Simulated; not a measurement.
# TlAgTe2: response to strain

TlAgTe2 is deformed so: zz strain of +1 %. What stress and forces result, by LAPW, PAW and all-electron datasets made for the crystal?

Program: an electronic-structure code. Level of theory: DFT LDA, scalar-relativistic. These are calculated values, not measurements.

## (1) Starting point

The structure is tetragonal, space group I-4m2 (No. 119). Conventional cell: a = 3.920 Å, b = 3.920 Å, c = 15.220 Å, α = 90.00°, β = 90.00°, γ = 90.00°. Tl (site symmetry -4m2) is surrounded by 8 Te at 3.41 Å and 4 Tl at 3.92 Å. Ag (site symmetry -4m2) is surrounded by 4 Te at 2.67 Å. Te (site symmetry 2mm) is surrounded by 2 Ag at 2.67 Å and 4 Tl at 3.41 Å.

Coordinates:

```cif
data_structure
_symmetry_space_group_name_H-M 'P 1'
_symmetry_Int_Tables_number 1
_cell_length_a 8.0991
_cell_length_b 8.0991
_cell_length_c 8.0991
_cell_angle_alpha 151.990
_cell_angle_beta 151.990
_cell_angle_gamma 40.027
_cell_volume 116.94
loop_
_atom_site_label
_atom_site_type_symbol
_atom_site_fract_x
_atom_site_fract_y
_atom_site_fract_z
_atom_site_occupancy
Tl1 Tl 0.00000 0.00000 0.00000 1
Ag1 Ag 0.75000 0.25000 0.50000 1
Te1 Te 0.36900 0.36900 0.00000 1
Te2 Te 0.63100 0.63100 0.00000 1
```

Atoms are numbered in the order of the input: Tl1, Ag2, Te3, Te4.

## (2) After the deformation

Space group I-4m2 before, I-4m2 after.

## (3) Full-potential LAPW

Input file input.yaml:

```yaml
crystal:
  lattice:
    - [-1.96, 1.96, 7.6861]
    - [1.96, -1.96, 7.6861]
    - [1.96, 1.96, -7.6861]
  atoms:
    - { symbol: Tl, position: [0.0, 0.0, 0.0] }
    - { symbol: Ag, position: [0.75, 0.25, 0.5] }
    - { symbol: Te, position: [0.369, 0.369, 0.0] }
    - { symbol: Te, position: [0.631, 0.631, 0.0] }
kpoints:
  mp_grid: { grid: [13, 13, 13] }
  band_path:
    path:
      - [0.0, 0.0, 0.0]
      - [0.0, 0.0, 0.5]
      - [0.25, 0.25, 0.25]
      - [0.0, 0.5, 0.0]
      - [0.0, 0.0, 0.0]
      - [0.5, 0.5, -0.5]
      - [0.2662569882, 0.7337430118, -0.2662569882]
      - [-0.2662569882, 0.2662569882, 0.2662569882]
      - [0.0, 0.0, 0.0]
    npoints: 5
scf:
  occupations: { method: fermi_dirac, width: 0.05 }
hamiltonian:
  xc: lda
  pseudopotentials: { kind: all_electron, lapw: { basis_error: 0.0005 } }
output:
  forces: true
  stress: true
  eigenvalues: true
```

On the command line:

```
dft run input.yaml --threads 1 --pin off --max-ram 4096MiB --backend cpu --events-out ev --progress --plain --runs-dir out
```

The log of the run, cut to the lines that bear on the results:

```text
LAPW: plane waves up to 8.929 Å⁻¹, error target 5.0e-4 eV per atom; small_component_spin mean_spin; Ag in spheres of 1.344 Å, 29 of its electrons in bands, Dirac shells []; Te in spheres of 1.337 Å, 24 of its electrons in bands, Dirac shells []; Tl in spheres of 1.367 Å, 45 of its [...]
Pseudopotentials: kind: all_electron
Pseudopotential: Tl, LAPW, valence charge 45, Koelling and Harmon's equation, gaussian nucleus
Pseudopotential: Ag, LAPW, valence charge 29, Koelling and Harmon's equation, gaussian nucleus
Pseudopotential: Te, LAPW, valence charge 24, Koelling and Harmon's equation, gaussian nucleus
Functional definition: SPW92
[...]
Crystal: 4 atoms, lattice volume = 118.108 Å³
Basis set: ecut = 303.72891530765776 eV, 1425 PW (Γ), FFT grids on a1+a3, a2+a3, a3, exchange–correlation at level 2
Bands: 74, of which v1, the nominal top of the filled ones, is band 61 counted from 1 (60 counted from 0)
Symmetry: 8 space group operations
Space group: I-4m2 (ITA 119), of the structure as read, at distance tolerance 4.9e-5 Å
k-points: 196 of 2197 (time reversal used)
[...]
SCF iter   1: F=—  HF=-1064466.768867 eV  |F-HF|=—  |Δ(HF+E_count)|=         —  Δρ=1.87e-2  dr2=7.48e-1  ethr=6.11e-4  ⟨swp⟩=2.6  Hψ=88777  notcnv=0
[...]
the basis was enlarged: its passes take 306.0 KiB over the memory plan, 1 of 1 planned eigensolver slots
[...]
SCF iter   9: F=-1064466.230212 eV  HF=-1064466.230212 eV  |F-HF|=1.26e-8  |Δ(HF+E_count)|=   6.75e-9  Δρ=3.78e-6  dr2=2.12e-8  ethr=2.94e-10  ⟨swp⟩=2.0  Hψ=41629  notcnv=0
[...]
NSCF: frozen V_eff on 41 k-points
SCF converged after 9 iterations
Free energy (F): -1064466.230212 eV
[...]
E sigma→0 (E₀):  -1064466.217534 eV
Entropy (-TS):   -0.025356 eV (-6.339 meV/atom)
Fermi energy:    11.620657 eV
[...]
--- Forces (eV/Å), atoms counted from 1 ---
  atom   1  Tl     0.00000000     0.00000000     0.00000000
  atom   2  Ag     0.00000000     0.00000000     0.00000000
  atom   3  Te     0.00000000     0.00000000     0.08013400
  atom   4  Te    -0.00000000     0.00000000    -0.08013400
[...]
--- Stress (GPa, compression-positive) ---
       -2.768273       0.000000      -0.000000
        0.000000      -2.768273      -0.000000
       -0.000000      -0.000000      -0.241789
  P = ⅓ Tr σ = -1.9261 GPa (-19.261 kbar)
--- Band table (eV; the first three rows and the last of 196) ---
[...]
```

Wall time 4.2 min (1 thread of AMD EPYC 9R45 (Zen 5), shared host); peak memory 2.5 GiB.

Read from it: pressure -1.93 GPa; no gap; largest force 0.080 eV/Å.

## (4) PAW on the default files

Input file input.yaml:

```yaml
crystal:
  lattice:
    - [-1.96, 1.96, 7.6861]
    - [1.96, -1.96, 7.6861]
    - [1.96, 1.96, -7.6861]
  atoms:
    - { symbol: Tl, position: [0.0, 0.0, 0.0] }
    - { symbol: Ag, position: [0.75, 0.25, 0.5] }
    - { symbol: Te, position: [0.369, 0.369, 0.0] }
    - { symbol: Te, position: [0.631, 0.631, 0.0] }
kpoints:
  mp_grid: { grid: [13, 13, 13] }
scf:
  occupations: { method: fermi_dirac, width: 0.05 }
hamiltonian:
  xc: lda
  pseudopotentials: { kind: paw }
output:
  forces: true
  stress: true
  eigenvalues: true
  efg: { contact_densities: true }
```

On the command line:

```
dft run input.yaml --threads 1 --pin off --max-ram 4096MiB --backend cpu --events-out ev --progress --plain --runs-dir out
```

The log of the run, cut to the lines that bear on the results:

```text
[...]
Ag, Te, Tl: output.efg is read without spin–orbit coupling, which moves field gradients at and beside such atoms by some per cent and up to a factor of two; PAW files take it under magnetization.noncollinear and magnetization.spin_orbit
[...]
Pseudopotentials: kind: paw
Pseudopotential: Tl, paw, valence charge 13, recommended cutoff 420 eV (normal)
Pseudopotential: Ag, paw, valence charge 19, recommended cutoff 420 eV (normal)
Pseudopotential: Te, paw, valence charge 16, recommended cutoff 420 eV (normal)
[... 1 set-up line as earlier in the session ...]
[...]
Crystal: 4 atoms, lattice volume = 118.108 Å³
Basis set: ecut = 420 eV, 2341 PW (Γ), FFT grids on a1+a3, a2+a3, a3
Bands: 39, of which v1, the nominal top of the filled ones, is band 32 counted from 1 (31 counted from 0)
[... 2 set-up lines as earlier in the session ...]
[...]
--- Stress (GPa, compression-positive) ---
       -2.777228       0.000000      -0.000000
        0.000000      -2.777228       0.000000
        0.000000       0.000000      -0.258148
  P = ⅓ Tr σ = -1.9375 GPa (-19.375 kbar)
--- PAW observables at the nuclei: V_zz in 10²¹ V/m², potentials from the cell's mean, atoms counted from 1 ---
  atom   1  Tl V_zz =    -0.148473   η = 0.0000   by run symmetry: allowed
            electrostatic potential = -17132.502622 V   contact ρ = 15225399.576346 e/Å³
  atom   2  Ag V_zz =    -2.273530   η = 0.0000   by run symmetry: allowed
            electrostatic potential = -7476.283638 V   contact ρ = 944555.382732 e/Å³
  atom   3  Te V_zz =   -20.419679   η = 0.5009   by run symmetry: allowed
            electrostatic potential = -8648.834194 V   contact ρ = 1462976.949204 e/Å³
  atom   4  Te V_zz =   -20.419679   η = 0.5009   by run symmetry: allowed
            electrostatic potential = -8648.834194 V   contact ρ = 1462976.949204 e/Å³
--- Band table (eV; the first three rows and the last of 196) ---
[...]
```

Wall time 22 s (1 thread of AMD EPYC 9R45 (Zen 5), shared host); peak memory 0.91 GiB.

This run gives: pressure -1.94 GPa; no gap; largest force 0.079 eV/Å; Vzz Tl1 -0.15 (η = 0.00), Ag2 -2.27 (η = 0.00), Te3 -20.42 (η = 0.50) (10²¹ V/m²).

## (5) Datasets made for this crystal

Edit input.yaml of step 4 so:

```diff
@@ -16,3 +16,3 @@
   xc: lda
-  pseudopotentials: { kind: paw }
+  pseudopotentials: { kind: all_electron, datasets: crystal }
 output:
```

On the command line:

```
dft run input.yaml --threads 1 --pin off --max-ram 4096MiB --backend cpu --events-out ev --progress --plain --runs-dir out
```

The log of the run:

```text
basis.fft_grid_basis auto: the FFT boxes are laid along the combinations [[1, 0, 1], [0, 1, 1], [0, 0, 1]] of the cell's own vectors, 3.920, 3.920 and 8.171 Å long. The dense box has 20×20×45 points. Along the cell's own vectors, as sized, it would have 45×45×45, 5.06 times as many. Of the 8 symmetry operations that the crystal satisfies within crystal.symmetry.tolerance (time reversal apart; of a slab, those that keep its plane) the dense box along the cell's own vectors carries 8, and the one as laid loses 6 of those. basis.fft_grid_basis: typed keeps the cell's own vectors: state it where this run's energies or levels are differenced outside the engine with another run's, or held beside a run that keeps those vectors.
hamiltonian.pseudopotentials.datasets: crystal makes datasets for this crystal and solves the spheres of its atoms anew in each pass: cutoff 240.0 eV, the density's 960.0 eV; for an error of 0.50 meV an atom under PBE, 2.0 meV for the cell; an energy difference from a run of another recipe may be off by several times the error for the cell, under r2SCAN by more, where some 0.1 meV an atom stays at smaller errors; Ag in spheres of 1.376 Å, 11 of its electrons in bands, 8 on its site; Te in spheres of 1.302 Å, 6 of its electrons in bands, 10 on its site; Tl in spheres of 1.376 Å, 13 of its electrons in bands; only band paths and densities of states list, in semicore columns, the levels of the semicore shells that are solved separately: 4s of Ag, 4p of Ag, 4d of Te
Ag, Te, Tl: output.efg is read without spin–orbit coupling, which moves field gradients at and beside such atoms by some per cent and up to a factor of two; PAW files take it under magnetization.noncollinear and magnetization.spin_orbit
Engine: dft
[... 1 set-up line as earlier in the session ...]
Pseudopotential: Tl, paw, valence charge 13, recommended cutoff 240 eV (normal), Koelling and Harmon's equation, gaussian nucleus
Pseudopotential: Ag, paw, valence charge 19, recommended cutoff 240 eV (normal), Koelling and Harmon's equation, gaussian nucleus
Pseudopotential: Te, paw, valence charge 16, recommended cutoff 240 eV (normal), Koelling and Harmon's equation, gaussian nucleus
[... 1 set-up line as earlier in the session ...]
  exchange = slater_x
  correlation = pw_c
Crystal: 4 atoms, lattice volume = 118.108 Å³
Basis set: ecut = 240 eV, 983 PW (Γ), FFT grids on a1+a3, a2+a3, a3
Bands: 22, of which v1, the nominal top of the filled ones, is band 18 counted from 1 (17 counted from 0)
[... 2 set-up lines as earlier in the session ...]
k-points: 196 of 2197 (time reversal used)
Non-local potential: Tl, projectors of the file, l = 0: 1, l = 1: 1, l = 2: 2
Non-local potential: Ag, projectors of the file, l = 0: 1, l = 1: 1, l = 2: 2
Non-local potential: Te, projectors of the file, l = 0: 1, l = 1: 1
PAW form: soft (Blöchl's): semilocal exchange-correlation on the pseudo side does not see the compensation charge
PAW one-centre angular grid: Tl, 590 points (default); XC on its mesh's 1811 points in the sphere
PAW one-centre angular grid: Ag, 590 points (default); XC on its mesh's 1875 points in the sphere
PAW one-centre angular grid: Te, 110 points (default); XC on its mesh's 1837 points in the sphere
Initial density: superposition of atomic densities (neutral atoms: chi_scale 0, normalization atom)
Initial wavefunctions: pseudopotential atomic-orbital guess
Functional: x = slater, c = lda
iter 1 solved again at ethr=1.18e-2 eV; its pass at ethr=1.00e-1 eV (dr2=4.23e0 eV) is discarded
SCF iter   1: F=—  HF=-1064466.996070 eV  |F-HF|=—  |Δ(HF+E_count)|=         —  Δρ=4.81e-2  dr2=3.58e0  ethr=1.18e-2  ⟨swp⟩=3.6  Hψ=23103  notcnv=0
preconditioner: auto → Kerker (q_TF=auto, 2.238 Å⁻¹)  [metal: Δε(μ)=0.002 eV  Ē_g=8.601 eV  σ=0.050 eV  W_gap=0.01  n_scr=20 (ndim 8)  ℏωp=20.5 eV  f_vac=0.000  D(μ)=3.16/eV (n_scr^D=20)]
iter 2 solved again at ethr=4.44e-4 eV; its pass at ethr=9.94e-3 eV (dr2=1.60e-1 eV) is discarded
SCF iter   2: F=—  HF=-1064466.393336 eV  |F-HF|=—  |Δ(HF+E_count)|=   6.03e-1  Δρ=9.39e-3  dr2=1.57e-1  ethr=4.44e-4  ⟨swp⟩=3.1  Hψ=18529  notcnv=0  defer=23
SCF iter   3: F=—  HF=-1064466.246613 eV  |F-HF|=—  |Δ(HF+E_count)|=   1.47e-1  Δρ=7.22e-3  dr2=9.21e-2  ethr=4.37e-4  ⟨swp⟩=3.3  Hψ=9137  notcnv=0  defer=21
SCF iter   4: F=—  HF=-1064466.221583 eV  |F-HF|=—  |Δ(HF+E_count)|=   2.50e-2  Δρ=3.73e-3  dr2=1.94e-2  ethr=2.56e-4  ⟨swp⟩=3.1  Hψ=11266  notcnv=0  defer=8
SCF iter   5: F=—  HF=-1064466.227203 eV  |F-HF|=—  |Δ(HF+E_count)|=   5.62e-3  Δρ=1.76e-3  dr2=6.03e-3  ethr=5.38e-5  ⟨swp⟩=2.4  Hψ=8251  notcnv=0  defer=7
SCF iter   6: F=—  HF=-1064466.230768 eV  |F-HF|=—  |Δ(HF+E_count)|=   3.56e-3  Δρ=2.58e-4  dr2=3.45e-4  ethr=1.68e-5  ⟨swp⟩=3.0  Hψ=9900  notcnv=0  defer=5
SCF iter   7: F=—  HF=-1064466.230767 eV  |F-HF|=—  |Δ(HF+E_count)|=   8.41e-7  Δρ=1.64e-4  dr2=6.98e-5  ethr=9.58e-7  ⟨swp⟩=3.1  Hψ=9778  notcnv=0  defer=5
SCF iter   8: F=—  HF=-1064466.230765 eV  |F-HF|=—  |Δ(HF+E_count)|=   1.44e-6  Δρ=9.15e-5  dr2=1.55e-5  ethr=1.94e-7  ⟨swp⟩=2.4  Hψ=8044  notcnv=0  defer=4
SCF iter   9: F=—  HF=-1064466.230760 eV  |F-HF|=—  |Δ(HF+E_count)|=   5.08e-6  Δρ=1.47e-5  dr2=1.20e-6  ethr=4.31e-8  ⟨swp⟩=3.0  Hψ=9657  notcnv=0  defer=4
SCF iter  10: F=—  HF=-1064466.230760 eV  |F-HF|=—  |Δ(HF+E_count)|=   2.93e-8  Δρ=1.60e-5  dr2=5.80e-7  ethr=3.33e-9  ⟨swp⟩=3.0  Hψ=9600  notcnv=0  defer=4
SCF iter  11: F=-1064466.230760 eV  HF=-1064466.230760 eV  |F-HF|=1.84e-8  |Δ(HF+E_count)|=   1.04e-7  Δρ=2.29e-6  dr2=2.36e-8  ethr=1.61e-9  ⟨swp⟩=3.0  Hψ=8845  notcnv=0  defer=3
SCF 1 converged in 11 iterations: F = -1064466.230758 eV  dr2 = 2.36e-8
  Residual-converged pass: ⟨swp⟩=4.0  Hψ=11963  notcnv=0  max |occ|·‖R‖ = 6.6e-6 eV (tolerance 6.7e-6 eV)  dr2=2.02e-8  dr2_onsite=4.19e-9  max |Δocc| = 2.4e-9
SCF converged after 11 iterations
Free energy (F): -1064466.230758 eV
Harris-Foulkes:  -1064466.230758 eV  (|F-HF|=1.84e-8)
Internal energy: -1064466.205404 eV  (E = F + TS)
E sigma→0 (E₀):  -1064466.218081 eV
Entropy (-TS):   -0.025354 eV (-6.338 meV/atom)
Past the cutoff: the bands carry plane waves up to 1.75 times it, of which those up to 1.5 times it add -0.000484 eV an atom, each by itself; the spheres take 0.000608 eV an atom off the energy for waves past 1.75 times it
By the cutoff:   a pressure is off by up to 0.008 GPa (1.2 times the spheres' own share and the shells' term, over an atom's volume, and 0.004 GPa: a bound that held against runs at twice the plane waves)
Past the cutoffs: a stress includes 0.0016 GPa for waves and charges beyond them, in addition to the slope of what the spheres take
In the spheres:  the bands' charges fall short by 1.6e-6 e at most (sound up to 1e-3), those of shells solved beside the bands by 4.4e-7 e (sound up to 5e-4)
Fermi energy:    11.620709 eV
--- Per-component energies (eV) ---
  The terms above E_closure are by the made datasets' own strengths, without shells solved beside the bands.
--- Forces (eV/Å), atoms counted from 1 ---
  atom   1  Tl    -0.00000000     0.00000000     0.00000000
  atom   2  Ag     0.00000000     0.00000000     0.00000000
  atom   3  Te    -0.00000000     0.00000000     0.08046867
  atom   4  Te     0.00000000     0.00000000    -0.08046867
  max |Σ_I F_I| component: 2.78e-17 eV/Å
--- Stress (GPa, compression-positive) ---
       -2.769150       0.000000       0.000000
        0.000000      -2.769150      -0.000000
        0.000000       0.000000      -0.241550
  P = ⅓ Tr σ = -1.9266 GPa (-19.266 kbar)
  It holds what live shells' own plane waves past their cutoff add
--- PAW observables at the nuclei: V_zz in 10²¹ V/m², potentials from the cell's mean, atoms counted from 1 ---
  atom   1  Tl V_zz =    -0.241097   η = 0.0000   by run symmetry: allowed
            electrostatic potential = -17125.926528 V   contact ρ = 15214897.558106 e/Å³
  atom   2  Ag V_zz =    -2.290412   η = 0.0000   by run symmetry: allowed
            electrostatic potential = -7472.156132 V   contact ρ = 944536.268396 e/Å³
  atom   3  Te V_zz =   -20.818169   η = 0.4716   by run symmetry: allowed
            electrostatic potential = -8644.652349 V   contact ρ = 1462781.984274 e/Å³
  atom   4  Te V_zz =   -20.818169   η = 0.4716   by run symmetry: allowed
            electrostatic potential = -8644.652349 V   contact ρ = 1462781.984237 e/Å³
--- Band table (eV; the first three rows and the last of 196) ---
  k-point 0: bands = ["-0.1727", "0.6211", "0.7147", "0.8077", "0.8706", "0.8706", "0.9073", "5.1379", "6.8566", "6.8566", "6.9050", "7.1808", "7.6773", "9.7614", "11.1226", "11.3512", "11.3512", "11.8009", "11.8009", "14.7130"]
  k-point 1: bands = ["-0.1004", "0.5686", "0.7289", "0.8157", "0.8659", "0.8994", "0.9696", "5.1941", "6.8568", "6.8654", "6.9462", "7.1874", "7.6520", "9.3762", "10.8168", "11.1528", "11.2910", "11.5427", "12.2443", "15.2041"]
  k-point 2: bands = ["0.0964", "0.5168", "0.7698", "0.8364", "0.8528", "0.8873", "1.1472", "5.3369", "6.8774", "6.9164", "7.0567", "7.2113", "7.5791", "8.7541", "10.1387", "10.6885", "10.7149", "11.5620", "12.7965", "15.0593"]
  k-point 195: bands = ["0.1747", "0.2217", "0.7213", "0.8157", "0.8713", "0.8876", "0.9031", "5.3880", "6.8363", "6.8763", "7.0378", "7.5794", "7.6647", "8.5411", "10.5074", "10.9052", "11.8460", "12.1180", "12.5491", "14.4442"]
```

Wall time 31 s (1 thread of AMD EPYC 9R45 (Zen 5), shared host); peak memory 1.9 GiB.

Read from it: pressure -1.93 GPa; no gap; largest force 0.080 eV/Å; Vzz Tl1 -0.24 (η = 0.00), Ag2 -2.29 (η = 0.00), Te3 -20.82 (η = 0.47) (10²¹ V/m²).

## (6) Stress and forces compared

Stress (GPa, compression positive):

```csv
method,xx,yy,zz,yz,xz,xy
LAPW,-2.77,-2.77,-0.24,0.00,0.00,0.00
PAW,-2.78,-2.78,-0.26,0.00,0.00,0.00
crystal datasets,-2.77,-2.77,-0.24,0.00,0.00,0.00
```

Forces (eV/Å):

```csv
atom,LAPW x,LAPW y,LAPW z,PAW x,PAW y,PAW z,crystal datasets x,crystal datasets y,crystal datasets z
Tl1,0.000,0.000,0.000,0.000,0.000,0.000,0.000,0.000,0.000
Ag2,0.000,0.000,0.000,0.000,0.000,0.000,0.000,0.000,0.000
Te3,0.000,0.000,0.080,0.000,0.000,0.079,0.000,0.000,0.080
Te4,0.000,0.000,-0.080,0.000,0.000,-0.079,0.000,0.000,-0.080
```

```
          method  pressure (GPa)  largest force (eV/Å)  Vzz Tl1 (10²¹ V/m²)  Vzz Ag2 (10²¹ V/m²)  Vzz Te3 (10²¹ V/m²)  SCF cycles, by the record's count
            LAPW           -1.93                 0.080                    –                    –                    –                                  9
             PAW           -1.94                 0.079                -0.15                -2.27               -20.42                                  7
crystal datasets           -1.93                 0.080                -0.24                -2.29               -20.82                                 11
```

## (7) Outcome

| quantity | value |
| --- | --- |
| pressure | LAPW -1.93, PAW -1.94, crystal datasets -1.93 GPa |
| largest shear or deviatoric stress (LAPW) | 1.68 GPa |

In words: The largest part of the stress beyond the pressure is 1.68 GPa in size, in the zz component; the atoms are carried along and not relaxed. No run of the undeformed cell stands beside it, so pressure and stress hold what the given cell had before the change, as far as its symmetry allows. PAW: stress within 0.02 GPa of LAPW, forces within 1 meV/Å. Crystal datasets: stress within 0.01 GPa of LAPW, forces within 1 meV/Å. Spin-orbit coupling is left out, though the cell holds Tl; in elements this heavy it can shift bands and gaps by tenths of an eV.
